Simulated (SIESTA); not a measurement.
**MnSe under changes of volume**

One of the cells (20.851 Å³/atom); the others are scaled copies at fixed shape and fractional positions:

```xyz
2
Lattice="0.0000 2.7524 2.7524 2.7524 0.0000 2.7524 2.7524 2.7524 0.0000" Properties=species:S:1:pos:R:3 pbc="T T T"
Se    2.7524    2.7524    2.7524
Mn    0.0000    0.0000    0.0000
```

The cell is a database's computed one.

```yaml
Program: SIESTA 5.4.2
Functional: PBE
Potentials_or_basis: PseudoDojo 0.4 standard (PBE files)
Basis: DZP (energy shift 0.002 Ry)
Grid_cutoff: 800 Ry
Energy_shift: 0.002 Ry
k_mesh: 8 × 8 × 8
Occupations: fermi-dirac, width 0.05 eV
Spin: collinear spin, ferromagnetic start
Starting_moments: "[0.0, 4.0] μB"
```

```tsv
volume (Å³/atom)	energy over the lowest point (meV/atom)	pressure (GPa)	moment (μB per cell)
19.216	?	?	?
19.625	3.93	2.3	4.71
20.034	0.00	0.9	4.75
20.851	1.95	-1.3	4.84
21.260	6.43	-2.3	4.88
21.669	13.16	-3.1	4.91
```

Q: What does the run at 19.216 Å³/atom give?

A: Energy over the lowest point 11.71 meV/atom; pressure 4.0 GPa; moment 4.68 μB per cell.

Worked out: A Birch-Murnaghan fit of order 3 (a polynomial in V^(-2/3)) to the other rows has its minimum at 20.30 Å³/atom with B0 = V·E''(V) = 58 GPa (rough, since the energies scatter). It gives 11.80 meV/atom at 19.216 Å³/atom, against the run's 11.71, and -dE/dV = 4.0 GPa, against 4.0. A straight line through the other rows of the moment, of slope 0.1 μB per Å³/atom, extrapolates to 4.67 μB, against the run's 4.68.

Energies are extrapolated to zero smearing.

Caveats: semicore shells carry a single zeta, which can move pressures by several GPa and volumes by a few percent; the basis of atomic orbitals isn't converged, which shifts pressures, moduli and gaps; a cell with one magnetic atom can't hold antiferromagnetic order, which such compounds often take.

Timing: 6 timed runs behind this (PBE single point; inputs of 2 atoms) took 58 to 86 s of wall time each (median 66 s), on one thread of Arm Neoverse V1. Launch command of the longest: `siesta < MnSe.fdf > MnSe.out 2>&1`. The hosts were shared with other jobs.
